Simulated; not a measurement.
**ScAg: response to strain**

Aim: deform ScAg (zz strain of -1 %) and compute stress, forces and field gradients with LAPW, PAW and all-electron datasets made for the crystal.

Method: DFT PBEsol, scalar-relativistic.

### Step 1. The structure to begin with

It takes space group Pm-3m (No. 221, cubic). The conventional cell has a = 3.412 Å, b = 3.412 Å, c = 3.412 Å, α = 90.00°, β = 90.00°, γ = 90.00°. Sc (site symmetry m-3m) is surrounded by 8 Ag at 2.95 Å. Around Ag (site symmetry m-3m) lie 8 Sc at 2.95 Å.

Coordinates:

```xyz
2
Lattice="3.4120 0.0000 0.0000 0.0000 3.4120 0.0000 0.0000 0.0000 3.4120" Properties=species:S:1:pos:R:3 pbc="T T T"
Sc    1.7060    1.7060    1.7060
Ag    0.0000    0.0000    0.0000
```

Atoms are numbered in the order of the input: Sc1, Ag2.

### Step 2. After the deformation

Space group Pm-3m before, P4/mmm after.

### Step 3. Full-potential LAPW

File input.yaml:

```yaml
crystal:
  lattice:
    - [3.412, 0.0, 0.0]
    - [0.0, 3.412, 0.0]
    - [0.0, 0.0, 3.37788]
  atoms:
    - { symbol: Sc, position: [0.5, 0.5, 0.5] }
    - { symbol: Ag, position: [0.0, 0.0, 0.0] }
kpoints:
  mp_grid: { grid: [10, 10, 10] }
  band_path:
    path:
      - [0.0, 0.0, 0.0]
      - [0.0, 0.5, 0.0]
      - [0.5, 0.5, 0.0]
      - [0.0, 0.0, 0.0]
      - [0.0, 0.0, 0.5]
      - [0.0, 0.5, 0.5]
      - [0.5, 0.5, 0.5]
      - [0.0, 0.0, 0.5]
      - [0.0, 0.5, 0.0]
    npoints: 5
scf:
  occupations: { method: fermi_dirac, width: 0.05 }
hamiltonian:
  xc: pbesol
  pseudopotentials: { kind: all_electron, lapw: { basis_error: 0.0005 } }
output:
  forces: true
  stress: true
  eigenvalues: true
```

Run with:

```
> dft run input.yaml --threads 1 --pin off --max-ram 3072MiB --backend cpu --events-out ev --progress --plain --runs-dir out
```

Log (excerpt; [...] marks lines left out):

```text
LAPW: plane waves up to 7.818 Å⁻¹, error target 5.0e-4 eV per atom; small_component_spin mean_spin; Sc in spheres of 1.434 Å, 11 of its electrons in bands, Dirac shells []; Ag in spheres of 1.511 Å, 19 of its electrons in bands, Dirac shells []
[...]
Pseudopotentials: kind: all_electron
Pseudopotential: Sc, LAPW, valence charge 11, Koelling and Harmon's equation, gaussian nucleus
Pseudopotential: Ag, LAPW, valence charge 19, Koelling and Harmon's equation, gaussian nucleus
Functional definition: PBEsol
[...]
Crystal: 2 atoms, lattice volume = 39.324 Å³
Basis set: ecut = 232.86121574451465 eV, 325 PW (Γ), exchange–correlation at level 2
Bands: 19, of which v1, the nominal top of the filled ones, is band 15 counted from 1 (14 counted from 0)
Symmetry: 16 space group operations
Space group: P4/mmm (ITA 123), of the structure as read, at distance tolerance 3.4e-5 Å
k-points: 126 of 1000
[...]
SCF iter   1: F=—  HF=-165360.728656 eV  |F-HF|=—  |Δ(HF+E_count)|=         —  Δρ=2.77e-2  dr2=3.12e-1  ethr=1.04e-3  ⟨swp⟩=2.1  Hψ=17555  notcnv=0
[...]
the basis was enlarged: its passes take 305.1 KiB over the memory plan, 1 of 1 planned eigensolver slots
[...]
SCF iter  10: F=-165359.745842 eV  HF=-165359.745842 eV  |F-HF|=8.73e-11  |Δ(HF+E_count)|=   1.48e-9  Δρ=4.84e-6  dr2=8.94e-9  ethr=4.32e-10  ⟨swp⟩=2.0  Hψ=7152  notcnv=0
[...]
NSCF: frozen V_eff on 41 k-points
SCF converged after 10 iterations
Free energy (F): -165359.745842 eV
[...]
E sigma→0 (E₀):  -165359.738595 eV
Entropy (-TS):   -0.014494 eV (-7.247 meV/atom)
Fermi energy:    14.529406 eV
[...]
--- Forces (eV/Å), atoms counted from 1 ---
  atom   1  Sc    -0.00000000     0.00000000     0.00000000
  atom   2  Ag    -0.00000000     0.00000000     0.00000000
[...]
--- Stress (GPa, compression-positive) ---
       -1.396531      -0.000000      -0.000000
       -0.000000      -1.396531      -0.000000
       -0.000000      -0.000000      -1.196040
  P = ⅓ Tr σ = -1.3297 GPa (-13.297 kbar)
--- Band table (eV; the first three rows and the last of 126) ---
  k-point 0: bands = ["-78.0025", "-41.4676", "-41.4676", "-41.4654", "-35.3116", "-13.9458", "-13.9458", "-13.9400", "7.6118", "8.7863", "8.7892", "9.8146", "9.8388", "9.8388", "15.0558", "15.0936", "17.2367", "17.2531", "17.2531"]
[...]
```

Wall time 29 s (1 thread of Arm Neoverse V1, shared host); peak memory 0.51 GiB.

In short: pressure -1.33 GPa; no gap.

### Step 4. PAW on the default files

File input.yaml:

```yaml
crystal:
  lattice:
    - [3.412, 0.0, 0.0]
    - [0.0, 3.412, 0.0]
    - [0.0, 0.0, 3.37788]
  atoms:
    - { symbol: Sc, position: [0.5, 0.5, 0.5] }
    - { symbol: Ag, position: [0.0, 0.0, 0.0] }
kpoints:
  mp_grid: { grid: [10, 10, 10] }
scf:
  occupations: { method: fermi_dirac, width: 0.05 }
hamiltonian:
  xc: pbesol
  pseudopotentials: { kind: paw }
output:
  forces: true
  stress: true
  eigenvalues: true
  efg: { contact_densities: true }
```

Run with:

```
> dft run input.yaml --threads 1 --pin off --max-ram 3072MiB --backend cpu --events-out ev --progress --plain --runs-dir out
```

Log (excerpt; [...] marks lines left out):

```text
Ag: output.efg is read without spin–orbit coupling, which moves field gradients at and beside such atoms by some per cent and up to a factor of two; PAW files take it under magnetization.noncollinear and magnetization.spin_orbit
[...]
Pseudopotentials: kind: paw
Pseudopotential: Sc, paw, valence charge 11, recommended cutoff 420 eV (normal)
Pseudopotential: Ag, paw, valence charge 19, recommended cutoff 420 eV (normal)
[... 1 set-up line as earlier in the session ...]
[...]
Crystal: 2 atoms, lattice volume = 39.324 Å³
Basis set: ecut = 420 eV, 751 PW (Γ), exchange–correlation on 48×48×48 points (8 copies of the dense FFT grid, shifted against one another)
Bands: 19, of which v1, the nominal top of the filled ones, is band 15 counted from 1 (14 counted from 0)
[... 2 set-up lines as earlier in the session ...]
k-points: 126 of 1000
[...]
  atom   1  Sc     0.00000000    -0.00000000    -0.00000000
  atom   2  Ag    -0.00000000     0.00000000     0.00000000
[...]
--- Stress (GPa, compression-positive) ---
       -1.390865      -0.000000       0.000000
       -0.000000      -1.390865      -0.000000
        0.000000      -0.000000      -1.189473
  P = ⅓ Tr σ = -1.3237 GPa (-13.237 kbar)
--- PAW observables at the nuclei: V_zz in 10²¹ V/m², potentials from the cell's mean, atoms counted from 1 ---
  atom   1  Sc V_zz =    +0.077505   η = 0.0000   by run symmetry: allowed
            electrostatic potential = -2372.593741 V   contact ρ = 48430.140914 e/Å³
  atom   2  Ag V_zz =    +0.045850   η = 0.0000   by run symmetry: allowed
            electrostatic potential = -7478.098990 V   contact ρ = 947050.379036 e/Å³
--- Band table (eV; the first three rows and the last of 126) ---
  k-point 0: bands = ["-78.8223", "-42.2894", "-42.2894", "-42.2870", "-36.1250", "-14.7611", "-14.7611", "-14.7553", "6.7952", "7.9712", "7.9740", "8.9989", "9.0231", "9.0231", "14.2401", "14.2778", "16.4218", "16.4381", "16.4381"]
[...]
```

Wall time 5.9 s (1 thread of Arm Neoverse V1, shared host); peak memory 0.41 GiB.

Result: pressure -1.32 GPa; no gap; Vzz Sc1 0.08 (η = 0.00), Ag2 0.05 (η = 0.00) (10²¹ V/m²).

### Step 5. All-electron PAW on datasets made for the crystal

Changes to input.yaml since step 4:

```diff
@@ -14,3 +14,3 @@
   xc: pbesol
-  pseudopotentials: { kind: paw }
+  pseudopotentials: { kind: all_electron, datasets: crystal }
 output:
```

Run with:

```
> dft run input.yaml --threads 1 --pin off --max-ram 3072MiB --backend cpu --events-out ev --progress --plain --runs-dir out
```

Log (excerpt; [...] marks lines left out):

```text
[...]
band count auto-derived: 21 (N_el = 30.0; filled up to band 15; 19 by the electrons, moments and atoms)
Ag: output.efg is read without spin–orbit coupling, which moves field gradients at and beside such atoms by some per cent and up to a factor of two; PAW files take it under magnetization.noncollinear and magnetization.spin_orbit
[...]
[... 1 set-up line as earlier in the session ...]
Pseudopotential: Sc, paw, valence charge 11, recommended cutoff 260 eV (normal), Koelling and Harmon's equation, gaussian nucleus
Pseudopotential: Ag, paw, valence charge 19, recommended cutoff 260 eV (normal), Koelling and Harmon's equation, gaussian nucleus
[... 1 set-up line as earlier in the session ...]
[...]
Crystal: 2 atoms, lattice volume = 39.324 Å³
Basis set: ecut = 260 eV, 381 PW (Γ), exchange–correlation on 36×36×36 points (8 copies of the dense FFT grid, shifted against one another)
[...]
  atom   1  Sc     0.00000000    -0.00000000    -0.00000000
  atom   2  Ag    -0.00000000     0.00000000     0.00000000
[...]
--- Stress (GPa, compression-positive) ---
       -1.393540      -0.000000       0.000000
       -0.000000      -1.393540      -0.000000
        0.000000      -0.000000      -1.193055
  P = ⅓ Tr σ = -1.3267 GPa (-13.267 kbar)
--- PAW observables at the nuclei: V_zz in 10²¹ V/m², potentials from the cell's mean, atoms counted from 1 ---
  atom   1  Sc V_zz =    +0.077941   η = 0.0000   by run symmetry: allowed
            electrostatic potential = -2371.169271 V   contact ρ = 48475.504436 e/Å³
  atom   2  Ag V_zz =    +0.048393   η = 0.0000   by run symmetry: allowed
            electrostatic potential = -7476.243275 V   contact ρ = 947043.869824 e/Å³
--- Band table (eV; the first three rows and the last of 126) ---
  k-point 0: bands = ["-78.0026", "-41.4677", "-41.4677", "-41.4654", "-35.3116", "-13.9457", "-13.9457", "-13.9399", "7.6118", "8.7861", "8.7890", "9.8147", "9.8388", "9.8388", "15.0559", "15.0936", "17.2367", "17.2530", "17.2530"]
[...]
```

It took 18 s on 1 thread of Arm Neoverse V1, shared host; peak memory 0.57 GiB.

Result: pressure -1.33 GPa; no gap; Vzz Sc1 0.08 (η = 0.00), Ag2 0.05 (η = 0.00) (10²¹ V/m²).

### Step 6. Stress and forces compared

Stress (GPa, compression positive):

```tsv
method	xx	yy	zz	yz	xz	xy
LAPW	-1.40	-1.40	-1.20	0.00	0.00	0.00
PAW	-1.39	-1.39	-1.19	0.00	0.00	0.00
crystal datasets	-1.39	-1.39	-1.19	0.00	0.00	0.00
```

| method | pressure (GPa) | Vzz Sc1 (10²¹ V/m²) | Vzz Ag2 (10²¹ V/m²) | SCF cycles, all passes |
| --- | --- | --- | --- | --- |
| LAPW | -1.33 | – | – | 10 |
| PAW | -1.32 | 0.08 | 0.05 | 6 |
| crystal datasets | -1.33 | 0.08 | 0.05 | 11 |

### Step 7. Outcome

```
                                 quantity                                              value
                                 pressure  LAPW -1.33, PAW -1.32, crystal datasets -1.33 GPa
largest shear or deviatoric stress (LAPW)                                           0.13 GPa
```

The largest part of the stress beyond the pressure is 0.13 GPa in size, in the zz component; the atoms are carried along and not relaxed. No run of the undeformed cell stands beside it, so the pressure holds what the given cell had before the change. PAW: stress within 0.01 GPa of LAPW. Crystal datasets: stress within 0.01 GPa of LAPW.
